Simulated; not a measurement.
# H on a Nb(110) slab cut from the Fm-3m phase: a line through a two-coordinate scan

How does the energy of H on a Nb(110) slab cut from the Fm-3m phase (4 atoms of substrate and one adsorbate in a 1 × 1 cell) vary with position of H5 along the second surface vector, from above Nb4, at position of H5 along the first surface vector, from above Nb4 = 0.000?

Program: an electronic-structure code. Level of theory: DFT PBE, scalar-relativistic, plane waves, PAW. These are calculated values, not measurements.

2 further runs of the same task are left out: 2 set aside as unsound or not needed.

## (1) The system as given

The structure is orthorhombic, space group Pmm2 (No. 25). Conventional cell: a = 2.983 Å, b = 4.218 Å, c = 19.813 Å, α = 90.00°, β = 90.00°, γ = 90.00°. Nb (site symmetry mm2) is surrounded by 7 Nb at 2.98 to 3.07 Å. Nb (site symmetry mm2) is surrounded by 11 Nb at 2.82 to 3.03 Å. Nb (site symmetry mm2) is surrounded by 11 Nb at 2.87 to 3.07 Å. Around Nb (site symmetry mm2) lie 1 H at 1.96 Å. Around H (site symmetry mm2) lie 1 Nb at 1.96 Å.

Structure file:

```cif
data_structure
_symmetry_space_group_name_H-M 'Pmm2'
_symmetry_Int_Tables_number 25
_cell_length_a 2.9829
_cell_length_b 4.2185
_cell_length_c 19.8128
_cell_angle_alpha 90.000
_cell_angle_beta 90.000
_cell_angle_gamma 90.000
_cell_volume 249.31
loop_
_atom_site_label
_atom_site_type_symbol
_atom_site_symmetry_multiplicity
_atom_site_Wyckoff_symbol
_atom_site_fract_x
_atom_site_fract_y
_atom_site_fract_z
_atom_site_occupancy
Nb1 Nb 1 d 0.50000 0.50000 0.20189 1
Nb2 Nb 1 a 0.00000 0.00000 0.27717 1
Nb3 Nb 1 d 0.50000 0.50000 0.35696 1
Nb4 Nb 1 a 0.00000 0.00000 0.41957 1
H1 H 1 a 0.00000 0.00000 0.51849 1
```

This is the geometry of the first run shown, built on a cell relaxed beforehand with the same method.

## (2) The scan

Atoms count from 1 in the order of the input.

H is moved over the surface cell; relaxed at each place: the height of the adsorbate's atoms; substrate rigid; the origin of the map has the adsorbate above Nb4.

- position of H5 along the first surface vector, from above Nb4: 6 values from 0.000 to 0.833, periodic
- position of H5 along the second surface vector, from above Nb4: 10 values from 0.0 to 0.9, periodic

Relaxed at each point: the height of the adsorbate's atoms; substrate rigid. Points are written as (first, second).

The two vectors of the plane (Å): (2.983, 0.000, 0.000); (0.000, 4.218, 0.000).

## (3) Point (0/6, 0/10) of the map's two axes

Input file input.yaml:

```yaml
crystal:
  lattice:
    - [2.9829001615, 0.0, 0.0]
    - [0.0, 4.2184578637, 0.0]
    - [0.0, 0.0, 19.8127690725]
  atoms:
    - { symbol: Nb, position: [0.5, 0.5, 0.2018900026] }
    - { symbol: Nb, position: [0.0, 0.0, 0.2771672178] }
    - { symbol: Nb, position: [0.5, 0.5, 0.3569599732] }
    - { symbol: Nb, position: [0.0, 0.0, 0.4195662425] }
    - { symbol: H, position: [0.0, 0.0, 0.5184923437] }
basis:
  ecutwfc: 420
kpoints:
  mp_grid: { grid: [9, 6, 1] }
hamiltonian:
  xc: pbe
scf:
  occupations: { method: gaussian, width: 0.1 }
output:
  forces: true
  eigenvalues: true
relax:
  adjacent_minimum: "off"
  f_tol: 0.025
  max_steps: 16
  constraints: [{ sites: [0, 1, 2, 3] }, { sites: [4], fix: xy }]
efield:
  axis: 3
  dipole_correction: true
  ramp_width: 0.04
```

Run with:

```bash
dft run input.yaml --threads 1 --pin off --max-ram 3072MiB --backend cpu --events-out ev --progress --plain --runs-dir out
```

Standard output:

```text
Warning: RAYON_NUM_THREADS=1 ignored (pool sized by the plan → 1); use --threads N
Engine: dft, aarch64-unknown-linux-gnu
Pseudopotentials: kind: paw
Pseudopotential: Nb, paw, valence charge 13, recommended cutoff 420 eV (normal), Nb.paw
Pseudopotential: H, paw, valence charge 1, recommended cutoff 420 eV (normal), H.paw
Functional definition: PBE
  parameter kappa = 0.804
  parameter beta = 0.06672455060314922
  exchange = pbe_x(kappa = kappa, mu = beta*pi^2/3)
  correlation = pbe_c(beta = beta)
Crystal: 5 atoms, lattice volume = 249.309 Å³
Basis set: ecut = 420 eV, 4841 PW (Γ), exchange–correlation on 40×60×270 points (8 copies of the dense FFT grid, shifted against one another)
Bands: 32, of which v1, the nominal top of the filled ones, is band 27 counted from 1 (26 counted from 0)
Symmetry: 4 space group operations
Space group: Pmm2 (ITA 25), of the structure as read, at distance tolerance 6.3e-5 Å
k-points: 20 of 54
Non-local potential: Nb, projectors of the file, l = 0: 3, l = 1: 2, l = 2: 2, l = 3: 1
Non-local potential: H, projectors of the file, l = 0: 2, l = 1: 1
PAW form: soft (Blöchl's): semilocal exchange-correlation on the pseudo side does not see the compensation charge
PAW one-centre angular grid: Nb, 590 points (default); XC on 64 Gauss nodes
PAW one-centre angular grid: H, 110 points (default); XC on 64 Gauss nodes
Initial density: superposition of atomic densities (neutral atoms: chi_scale 0, normalization atom), corrected by the library's trained network
Initial wavefunctions: pseudopotential atomic-orbital guess
Functional: x = pbe(κ = 0.804, μ = 0.2195149727645171), c = pbe(β = 0.06672455060314922)
SCF iter   1: F=—  HF=-18219.977769 eV  |F-HF|=—  |Δ(HF+E_count)|=         —  Δρ=5.01e-3  dr2=1.56e-1  ethr=1.77e-3  p=-0.163 e·Å  D=-1.18e-1 V/Å  ΔV_dip=2.34 eV  dr2_dipole=5.90e-4  V_vac-E_F(+/−)=6.09/3.75 eV  ⟨swp⟩=8.2  Hψ=3168  notcnv=0
efield: sawtooth ramp at fractional position 0.8402 (placed from the atoms, in the widest stretch of the axis that holds none; the zero of the levels goes with the place), width 0.0400; the density the first Hamiltonian is built on has a dipole p = -0.163 e·Å; the dipole correction subtracts the counter field D = -1.18e-1 V/Å, which shifts the + side's vacuum level by +2.34 eV against the − side's; the planar-averaged density in the ramp window peaks in size at 6.6e-5 e/Å³
preconditioner: auto → LDOS  [metal: Δε(μ)=0.017 eV  Ē_g=2.705 eV  σ=0.100 eV  W_gap=0.10  n_scr=32 (ndim 8)  ℏωp=10.8 eV  f_vac=0.560  D(μ)=7.88/eV (n_scr^D=50)  β→1.0]
SCF iter   2: F=—  HF=-18219.975183 eV  |F-HF|=—  |Δ(HF+E_count)|=   2.59e-3  Δρ=1.97e-3  dr2=1.64e-2  ethr=2.94e-4  p=-0.191 e·Å  D=-1.39e-1 V/Å  ΔV_dip=2.74 eV  dr2_dipole=4.86e-6  V_vac-E_F(+/−)=6.40/3.66 eV  ⟨swp⟩=2.4  Hψ=1039  notcnv=0  defer=4
SCF iter   3: F=—  HF=-18219.973964 eV  |F-HF|=—  |Δ(HF+E_count)|=   1.22e-3  Δρ=5.81e-4  dr2=2.93e-3  ethr=3.09e-5  p=-0.192 e·Å  D=-1.39e-1 V/Å  ΔV_dip=2.76 eV  dr2_dipole=4.26e-5  V_vac-E_F(+/−)=6.37/3.61 eV  ⟨swp⟩=2.4  Hψ=1083  notcnv=0  defer=4
SCF iter   4: F=—  HF=-18219.973815 eV  |F-HF|=—  |Δ(HF+E_count)|=   1.49e-4  Δρ=2.10e-4  dr2=2.18e-4  ethr=5.52e-6  p=-0.193 e·Å  D=-1.40e-1 V/Å  ΔV_dip=2.78 eV  dr2_dipole=1.93e-5  V_vac-E_F(+/−)=6.38/3.60 eV  ⟨swp⟩=2.5  Hψ=1035  notcnv=0  defer=4
iter 5 did not close the SCF: its close was put off for the readings that it lacked (scf_convergence_deferred on its scf_iter line)
SCF iter   5: F=-18219.973808 eV  HF=-18219.973814 eV  |F-HF|=5.28e-6  |Δ(HF+E_count)|=   1.46e-6  Δρ=5.14e-5  dr2=1.29e-5  ethr=4.11e-7  p=-0.194 e·Å  D=-1.41e-1 V/Å  ΔV_dip=2.79 eV  dr2_dipole=1.40e-6  V_vac-E_F(+/−)=6.39/3.60 eV  ⟨swp⟩=2.3  Hψ=922  notcnv=0  defer=2
SCF iter   6: F=-18219.973818 eV  HF=-18219.973819 eV  |F-HF|=1.63e-7  |Δ(HF+E_count)|=   4.90e-6  Δρ=1.65e-5  dr2=8.79e-7  ethr=2.43e-8  p=-0.194 e·Å  D=-1.41e-1 V/Å  ΔV_dip=2.79 eV  dr2_dipole=1.18e-7  V_vac-E_F(+/−)=6.39/3.60 eV  ⟨swp⟩=7.0  Hψ=3024  notcnv=0
SCF 1 converged in 6 iterations: F = -18219.973818 eV  dr2 = 8.79e-7
relax step   1: F+E_penalty+E_count = -18219.97381846 eV  Δ(F+E_penalty+E_count) = +0.000e0 eV  max|allowed force component| = 1.099e0 eV/Å  Δτ_max = 0.0000 Å  (6 SCF iters, dr2 threshold 1.56e-5 eV, accepted)
Initial density: handed on by an earlier stage of this run
Initial wavefunctions: those handed on with the density
iter 1 solved again at ethr=3.65e-4 eV; its pass at ethr=3.10e-3 eV (dr2=1.93e-1 eV) is discarded
SCF iter   1: F=—  HF=-18220.079456 eV  |F-HF|=—  |Δ(HF+E_count)|=         —  Δρ=5.98e-3  dr2=1.93e-1  ethr=3.65e-4  p=-0.194 e·Å  D=-1.41e-1 V/Å  ΔV_dip=2.79 eV  dr2_dipole=2.88e-2  V_vac-E_F(+/−)=6.40/3.61 eV  ⟨swp⟩=2.0  Hψ=2160  notcnv=0  defer=4
efield: sawtooth ramp at fractional position 0.8402 (handed on by an earlier solve), width 0.0400; the density the first Hamiltonian is built on has a dipole p = -0.194 e·Å; the dipole correction subtracts the counter field D = -1.41e-1 V/Å, which shifts the + side's vacuum level by +2.79 eV against the − side's; the planar-averaged density in the ramp window peaks in size at 4.4e-6 e/Å³
preconditioner: auto → LDOS  [metal: Δε(μ)=0.009 eV  Ē_g=2.763 eV  σ=0.100 eV  W_gap=0.05  n_scr=32 (ndim 8)  ℏωp=10.8 eV  f_vac=0.566  D(μ)=7.54/eV (n_scr^D=50)  β→1.0]
SCF iter   2: F=—  HF=-18220.061003 eV  |F-HF|=—  |Δ(HF+E_count)|=   1.85e-2  Δρ=2.00e-3  dr2=2.03e-2  ethr=3.65e-4  p=-0.177 e·Å  D=-1.29e-1 V/Å  ΔV_dip=2.55 eV  dr2_dipole=7.11e-4  V_vac-E_F(+/−)=6.15/3.60 eV  ⟨swp⟩=2.0  Hψ=941  notcnv=0  defer=4
SCF iter   3: F=—  HF=-18220.058200 eV  |F-HF|=—  |Δ(HF+E_count)|=   2.80e-3  Δρ=7.41e-4  dr2=4.32e-3  ethr=3.84e-5  p=-0.179 e·Å  D=-1.30e-1 V/Å  ΔV_dip=2.57 eV  dr2_dipole=7.28e-4  V_vac-E_F(+/−)=6.17/3.60 eV  ⟨swp⟩=2.3  Hψ=1116  notcnv=0  defer=4
SCF iter   4: F=—  HF=-18220.057684 eV  |F-HF|=—  |Δ(HF+E_count)|=   5.16e-4  Δρ=2.06e-4  dr2=4.59e-4  ethr=8.15e-6  p=-0.179 e·Å  D=-1.30e-1 V/Å  ΔV_dip=2.57 eV  dr2_dipole=1.06e-4  V_vac-E_F(+/−)=6.17/3.60 eV  ⟨swp⟩=2.2  Hψ=893  notcnv=0  defer=4
SCF iter   5: F=-18220.057604 eV  HF=-18220.057653 eV  |F-HF|=4.92e-5  |Δ(HF+E_count)|=   3.08e-5  Δρ=6.14e-5  dr2=4.69e-5  ethr=1.43e-7  p=-0.179 e·Å  D=-1.30e-1 V/Å  ΔV_dip=2.57 eV  dr2_dipole=9.54e-6  V_vac-E_F(+/−)=6.16/3.60 eV  ⟨swp⟩=8.0  Hψ=3170  notcnv=0
SCF 2 converged in 5 iterations: F = -18220.057604 eV  dr2 = 4.69e-5
relax step   2: F+E_penalty+E_count = -18220.05760379 eV  Δ(F+E_penalty+E_count) = -8.379e-2 eV  max|allowed force component| = 4.399e-1 eV/Å  Δτ_max = 0.1950 Å  (5 SCF iters, dr2 threshold 7.55e-5 eV, accepted)
SCF iter   1: F=—  HF=-18220.067580 eV  |F-HF|=—  |Δ(HF+E_count)|=         —  Δρ=1.31e-3  dr2=7.81e-3  ethr=1.43e-4  p=-0.179 e·Å  D=-1.30e-1 V/Å  ΔV_dip=2.57 eV  dr2_dipole=7.91e-4  V_vac-E_F(+/−)=6.16/3.59 eV  ⟨swp⟩=2.0  Hψ=1244  notcnv=0
efield: sawtooth ramp at fractional position 0.8402 (handed on by an earlier solve), width 0.0400; the density the first Hamiltonian is built on has a dipole p = -0.179 e·Å; the dipole correction subtracts the counter field D = -1.30e-1 V/Å, which shifts the + side's vacuum level by +2.57 eV against the − side's; the planar-averaged density in the ramp window peaks in size at 4.6e-6 e/Å³
preconditioner: auto → LDOS  [metal: Δε(μ)=0.020 eV  Ē_g=2.745 eV  σ=0.100 eV  W_gap=0.11  n_scr=32 (ndim 8)  ℏωp=10.8 eV  f_vac=0.566  D(μ)=7.45/eV (n_scr^D=50)  β→1.0]
SCF iter   2: F=—  HF=-18220.066797 eV  |F-HF|=—  |Δ(HF+E_count)|=   7.83e-4  Δρ=4.45e-4  dr2=7.45e-4  ethr=1.47e-5  p=-0.183 e·Å  D=-1.33e-1 V/Å  ΔV_dip=2.63 eV  dr2_dipole=5.46e-6  V_vac-E_F(+/−)=6.23/3.60 eV  ⟨swp⟩=2.1  Hψ=963  notcnv=0
SCF iter   3: F=—  HF=-18220.066676 eV  |F-HF|=—  |Δ(HF+E_count)|=   1.21e-4  Δρ=1.32e-4  dr2=1.22e-4  ethr=1.41e-6  p=-0.182 e·Å  D=-1.32e-1 V/Å  ΔV_dip=2.62 eV  dr2_dipole=1.92e-5  V_vac-E_F(+/−)=6.21/3.60 eV  ⟨swp⟩=3.0  Hψ=1136  notcnv=0
SCF iter   4: F=-18220.066651 eV  HF=-18220.066662 eV  |F-HF|=1.06e-5  |Δ(HF+E_count)|=   1.43e-5  Δρ=3.22e-5  dr2=1.04e-5  ethr=2.28e-8  p=-0.182 e·Å  D=-1.32e-1 V/Å  ΔV_dip=2.62 eV  dr2_dipole=1.64e-6  V_vac-E_F(+/−)=6.21/3.60 eV  ⟨swp⟩=7.0  Hψ=3245  notcnv=0
SCF 3 converged in 4 iterations: F = -18220.066651 eV  dr2 = 1.04e-5
relax step   3: F+E_penalty+E_count = -18220.06665101 eV  Δ(F+E_penalty+E_count) = -9.047e-3 eV  max|allowed force component| = 3.507e-2 eV/Å  Δτ_max = 0.0387 Å  (4 SCF iters, dr2 threshold 1.21e-5 eV, accepted)
SCF iter   1: F=—  HF=-18220.066745 eV  |F-HF|=—  |Δ(HF+E_count)|=         —  Δρ=1.47e-4  dr2=1.36e-4  ethr=1.35e-6  p=-0.182 e·Å  D=-1.32e-1 V/Å  ΔV_dip=2.62 eV  dr2_dipole=1.82e-5  V_vac-E_F(+/−)=6.21/3.60 eV  ⟨swp⟩=2.0  Hψ=1096  notcnv=0
efield: sawtooth ramp at fractional position 0.8402 (handed on by an earlier solve), width 0.0400; the density the first Hamiltonian is built on has a dipole p = -0.182 e·Å; the dipole correction subtracts the counter field D = -1.32e-1 V/Å, which shifts the + side's vacuum level by +2.62 eV against the − side's; the planar-averaged density in the ramp window peaks in size at 4.4e-6 e/Å³
preconditioner: auto → LDOS  [metal: Δε(μ)=0.016 eV  Ē_g=2.745 eV  σ=0.100 eV  W_gap=0.09  n_scr=32 (ndim 8)  ℏωp=10.8 eV  f_vac=0.566  D(μ)=7.47/eV (n_scr^D=50)  β→1.0]
SCF iter   2: F=—  HF=-18220.066736 eV  |F-HF|=—  |Δ(HF+E_count)|=   9.28e-6  Δρ=5.50e-5  dr2=9.95e-6  ethr=2.57e-7  p=-0.182 e·Å  D=-1.32e-1 V/Å  ΔV_dip=2.62 eV  dr2_dipole=2.49e-9  V_vac-E_F(+/−)=6.22/3.60 eV  ⟨swp⟩=2.0  Hψ=929  notcnv=0
SCF iter   3: F=—  HF=-18220.066720 eV  |F-HF|=—  |Δ(HF+E_count)|=   1.59e-5  Δρ=1.70e-5  dr2=2.41e-6  ethr=1.88e-8  p=-0.182 e·Å  D=-1.32e-1 V/Å  ΔV_dip=2.62 eV  dr2_dipole=4.04e-7  V_vac-E_F(+/−)=6.22/3.60 eV  ⟨swp⟩=2.9  Hψ=1160  notcnv=0
SCF iter   4: F=—  HF=-18220.066720 eV  |F-HF|=—  |Δ(HF+E_count)|=   1.29e-7  Δρ=4.72e-6  dr2=2.17e-7  ethr=4.55e-9  p=-0.182 e·Å  D=-1.32e-1 V/Å  ΔV_dip=2.62 eV  dr2_dipole=3.07e-8  V_vac-E_F(+/−)=6.22/3.60 eV  ⟨swp⟩=2.1  Hψ=858  notcnv=0
SCF iter   5: F=-18220.066720 eV  HF=-18220.066720 eV  |F-HF|=7.18e-9  |Δ(HF+E_count)|=  8.99e-10  Δρ=1.24e-6  dr2=1.55e-8  ethr=1.89e-10  p=-0.182 e·Å  D=-1.32e-1 V/Å  ΔV_dip=2.62 eV  dr2_dipole=2.48e-9  V_vac-E_F(+/−)=6.22/3.60 eV  ⟨swp⟩=6.5  Hψ=2758  notcnv=0
SCF 4 converged in 5 iterations: F = -18220.066720 eV  dr2 = 1.55e-8
relax step   4: F+E_penalty+E_count = -18220.06671990 eV  Δ(F+E_penalty+E_count) = -6.889e-5 eV  max|allowed force component| = 2.096e-3 eV/Å  Δτ_max = 0.0037 Å  (5 SCF iters, accepted)
SCF converged after 5 iterations
Free energy (F): -18220.066720 eV
Harris-Foulkes:  -18220.066720 eV  (|F-HF|=7.18e-9)
Internal energy: -18220.029356 eV  (E = F + TS)
E sigma→0 (E₀):  -18220.048038 eV
Entropy (-TS):   -0.037364 eV (-7.473 meV/atom)
Fermi energy:    1.874088 eV
Dipole field:    D = -0.132277 V/Å  (p = -0.182248 e·Å, saw-weighted, corrected)
Work function:   Φ+ = 6.2176 eV   Φ− = 3.5967 eV
Levels:          The Fermi level and band energies are counted from a zero that moves with the ramp; work functions are not
--- Per-component energies (eV) ---
  E_band       = -1113.205344
  E_kinetic    = 1580.575701
  E_local      = -35436.836541  (includes V_loc(G=0)·N_el)
  E_nonlocal   = 482.808402
  E_hartree    = 16775.619815
  E_xc         = -704.211746
  E_vxc        = -853.922770  (∫ρ·V_xc dr)
  E_paw        = -12294.075360  (= ΣΔE_a)
  E_vpaw       = -431.173262  (= ΣTr[D̂ρ^β])
  E_aug_tail   = -0.001123  (compensation charges beyond the density's cutoff)
  E_efield     = 0.012054  (sawtooth field / dipole correction)
  E_vefield    = -5.890367  (∫n·V_field dr)
  E_ewald      = 11376.079443
  E_smearing   = -0.037364  (= −TS)
  E_closure    = 0.000000  (closes the sum)
  Σ components = -18220.066720   (vs F -18220.066720, Δ=0.00e0)
--- Forces (eV/Å), atoms counted from 1 ---
  atom   1  Nb     0.00000000     0.00000000     1.22961501
  atom   2  Nb     0.00000000     0.00000000    -1.43526646
  atom   3  Nb     0.00000000     0.00000000    -0.25043043
  atom   4  Nb     0.00000000     0.00000000     0.45816002
  atom   5  H      0.00000000     0.00000000    -0.00209567
  max |Σ_I F_I| component: 1.75e-5 eV/Å
--- Band table (eV; the first three rows and the last of 20) ---
  k-point 0: bands = ["-53.0716", "-52.8596", "-52.7527", "-52.5726", "-29.3918", "-29.2600", "-29.1671", "-29.1098", "-28.8070", "-28.7708", "-28.7276", "-28.6490", "-28.5062", "-28.4521", "-28.2977", "-28.2582", "-3.4279", "-1.8234", "-1.4322", "-0.9139", "-0.4181", "-0.2053", "0.5196", "0.9549", "1.4496", "1.6787", "2.2324", "2.2805", "2.2850", "2.7508", "3.3782", "3.4356"]
  k-point 1: bands = ["-53.0671", "-52.8539", "-52.7494", "-52.5862", "-29.3896", "-29.3095", "-29.2280", "-28.9986", "-28.8414", "-28.7586", "-28.7033", "-28.6307", "-28.4797", "-28.4592", "-28.3269", "-28.2826", "-3.1424", "-1.6948", "-1.3466", "-0.9110", "-0.5815", "-0.1932", "0.4966", "1.2010", "1.4964", "2.0236", "2.2432", "2.2681", "2.4706", "2.7674", "2.8680", "3.3909"]
  k-point 2: bands = ["-53.0579", "-52.8442", "-52.7343", "-52.6205", "-29.4118", "-29.3936", "-29.1773", "-29.0091", "-28.8185", "-28.7337", "-28.6491", "-28.5805", "-28.4747", "-28.4601", "-28.3771", "-28.3442", "-2.4163", "-1.4820", "-1.3040", "-0.9854", "-0.7165", "0.1116", "0.8448", "1.1794", "1.6917", "2.1392", "2.2053", "2.4379", "2.5412", "2.7805", "2.8693", "3.2630"]
  k-point 19: bands = ["-52.9918", "-52.7781", "-52.6539", "-52.5825", "-29.4619", "-29.4428", "-29.2749", "-29.2475", "-29.1470", "-29.0774", "-28.8468", "-28.7633", "-28.6342", "-28.5523", "-28.4471", "-28.4304", "-1.2603", "-1.0204", "-0.2412", "0.1012", "0.1728", "0.4730", "0.6327", "0.8810", "1.4080", "1.6591", "1.6922", "2.5067", "2.8885", "3.3981", "3.4223", "3.7539"]
--- Relaxed structure (4 steps of the walk, 4 accepted, 0 SCFs on fresh bases) ---
  F+E_penalty+E_count = -18220.06671990 eV   max|allowed force component| = 2.096e-3 eV/Å
  atoms:
    - { symbol: Nb, position: [0.5, 0.5, 0.2018900026] }
    - { symbol: Nb, position: [0.0, 0.0, 0.2771672178] }
    - { symbol: Nb, position: [0.5, 0.5, 0.3569599732] }
    - { symbol: Nb, position: [0.0, 0.0, 0.41956624249999996] }
    - { symbol: H, position: [0.0, 0.0, 0.5107886475408246] }
```

Run time: 49 s. Hardware: 1 thread of Arm Neoverse V1, shared host; peak memory 0.44 GiB.

Step by step:

| step | E - E(step 1) (eV/cell) | largest force component (eV/Å) |
| --- | --- | --- |
| 1 | 0.0000 | 1.0993 |
| 2 | -0.0838 | 0.4399 |
| 3 | -0.0928 | 0.0351 |
| 4 | -0.0929 | 0.0021 |

Step 1 is the start.

The cell repeats along c, and a dipole correction in the vacuum removes the field between the copies.

Atoms 1, 2, 3, 4, counted from 1, stay fixed.

Read from this run: work function 6.22 eV (top face), 3.60 eV (bottom face); dipole along +c -0.182 e·Å per cell.

## (4) Grid point (0/6, 1/10) of the map's two axes

input.yaml, as its differences from that of step 3:

```diff
@@ -10,3 +10,3 @@
     - { symbol: Nb, position: [0.0, 0.0, 0.4195662425] }
-    - { symbol: H, position: [0.0, 0.0, 0.5184923437] }
+    - { symbol: H, position: [0.0, 0.1, 0.5087697475] }
 basis:
```

Run with:

```bash
dft run input.yaml --threads 1 --pin off --max-ram 3072MiB --backend cpu --events-out ev --progress --plain --runs-dir out
```

Standard output:

```text
[... 54 lines left out ...]
SCF 3 converged in 4 iterations: F = -18220.037592 eV  dr2 = 5.89e-8
relax step   3: F+E_penalty+E_count = -18220.03759206 eV  Δ(F+E_penalty+E_count) = -3.723e-5 eV  max|allowed force component| = 2.889e-4 eV/Å  Δτ_max = 0.0029 Å  (4 SCF iters, accepted)
SCF converged after 4 iterations
Free energy (F): -18220.037592 eV
Harris-Foulkes:  -18220.037592 eV  (|F-HF|=4.75e-8)
Internal energy: -18220.001246 eV  (E = F + TS)
E sigma→0 (E₀):  -18220.019419 eV
Entropy (-TS):   -0.036346 eV (-7.269 meV/atom)
Fermi energy:    1.933006 eV
Dipole field:    D = -0.126353 V/Å  (p = -0.174085 e·Å, saw-weighted, corrected)
Work function:   Φ+ = 6.0986 eV   Φ− = 3.5951 eV
Levels:          The Fermi level and band energies are counted from a zero that moves with the ramp; work functions are not
--- Per-component energies (eV) ---
  E_band       = -1110.335561
  E_kinetic    = 1580.584219
  E_local      = -35456.204511  (includes V_loc(G=0)·N_el)
  E_nonlocal   = 482.896102
  E_hartree    = 16786.241403
  E_xc         = -704.201921
  E_vxc        = -853.913462  (∫ρ·V_xc dr)
  E_paw        = -12294.098969  (= ΣΔE_a)
  E_vpaw       = -431.194524  (= ΣTr[D̂ρ^β])
  E_aug_tail   = -0.001117  (compensation charges beyond the density's cutoff)
  E_efield     = 0.010998  (sawtooth field / dipole correction)
  E_vefield    = -4.988118  (∫n·V_field dr)
  E_ewald      = 11384.772550
  E_smearing   = -0.036346  (= −TS)
  E_closure    = -0.000000  (closes the sum)
  Σ components = -18220.037592   (vs F -18220.037592, Δ=0.00e0)
--- Forces (eV/Å), atoms counted from 1 ---
  atom   1  Nb     0.00000000     0.03165534     1.22909493
  atom   2  Nb     0.00000000    -0.04925730    -1.45266429
  atom   3  Nb     0.00000000    -0.39059072    -0.23536629
  atom   4  Nb     0.00000000     0.54286573     0.45862383
  atom   5  H      0.00000000    -0.13465364     0.00028891
  max |Σ_I F_I| component: 2.29e-5 eV/Å
--- Band table (eV; the first three rows and the last of 20) ---
  k-point 0: bands = ["-53.0108", "-52.8029", "-52.6986", "-52.5246", "-29.3352", "-29.2009", "-29.1139", "-29.0516", "-28.7604", "-28.7105", "-28.6671", "-28.5974", "-28.4550", "-28.3951", "-28.2471", "-28.2082", "-3.3795", "-1.7720", "-1.4009", "-0.8185", "-0.3676", "-0.1992", "0.5590", "1.0341", "1.5042", "1.7327", "2.2845", "2.2915", "2.3894", "2.8284", "3.4345", "3.4910"]
[... 3 lines left out ...]
--- Relaxed structure (3 steps of the walk, 3 accepted, 0 SCFs on fresh bases) ---
  F+E_penalty+E_count = -18220.03759206 eV   max|allowed force component| = 2.889e-4 eV/Å
  atoms:
    - { symbol: Nb, position: [0.5, 0.5, 0.2018900026] }
    - { symbol: Nb, position: [0.0, 0.0, 0.2771672178] }
    - { symbol: Nb, position: [0.5, 0.5, 0.3569599732] }
    - { symbol: Nb, position: [0.0, 0.0, 0.41956624249999996] }
    - { symbol: H, position: [0.0, 0.1, 0.508578946621713] }
```

It took 38 s on 1 thread of Arm Neoverse V1, shared host; peak memory 0.44 GiB.

Over 3 steps the energy fell by 0.000 eV, and no atom moved more than 0.00 Å.

This gives work function 6.10 eV (top face), 3.60 eV (bottom face); dipole along +c -0.174 e·Å per cell.

[end of part 1 of 3]
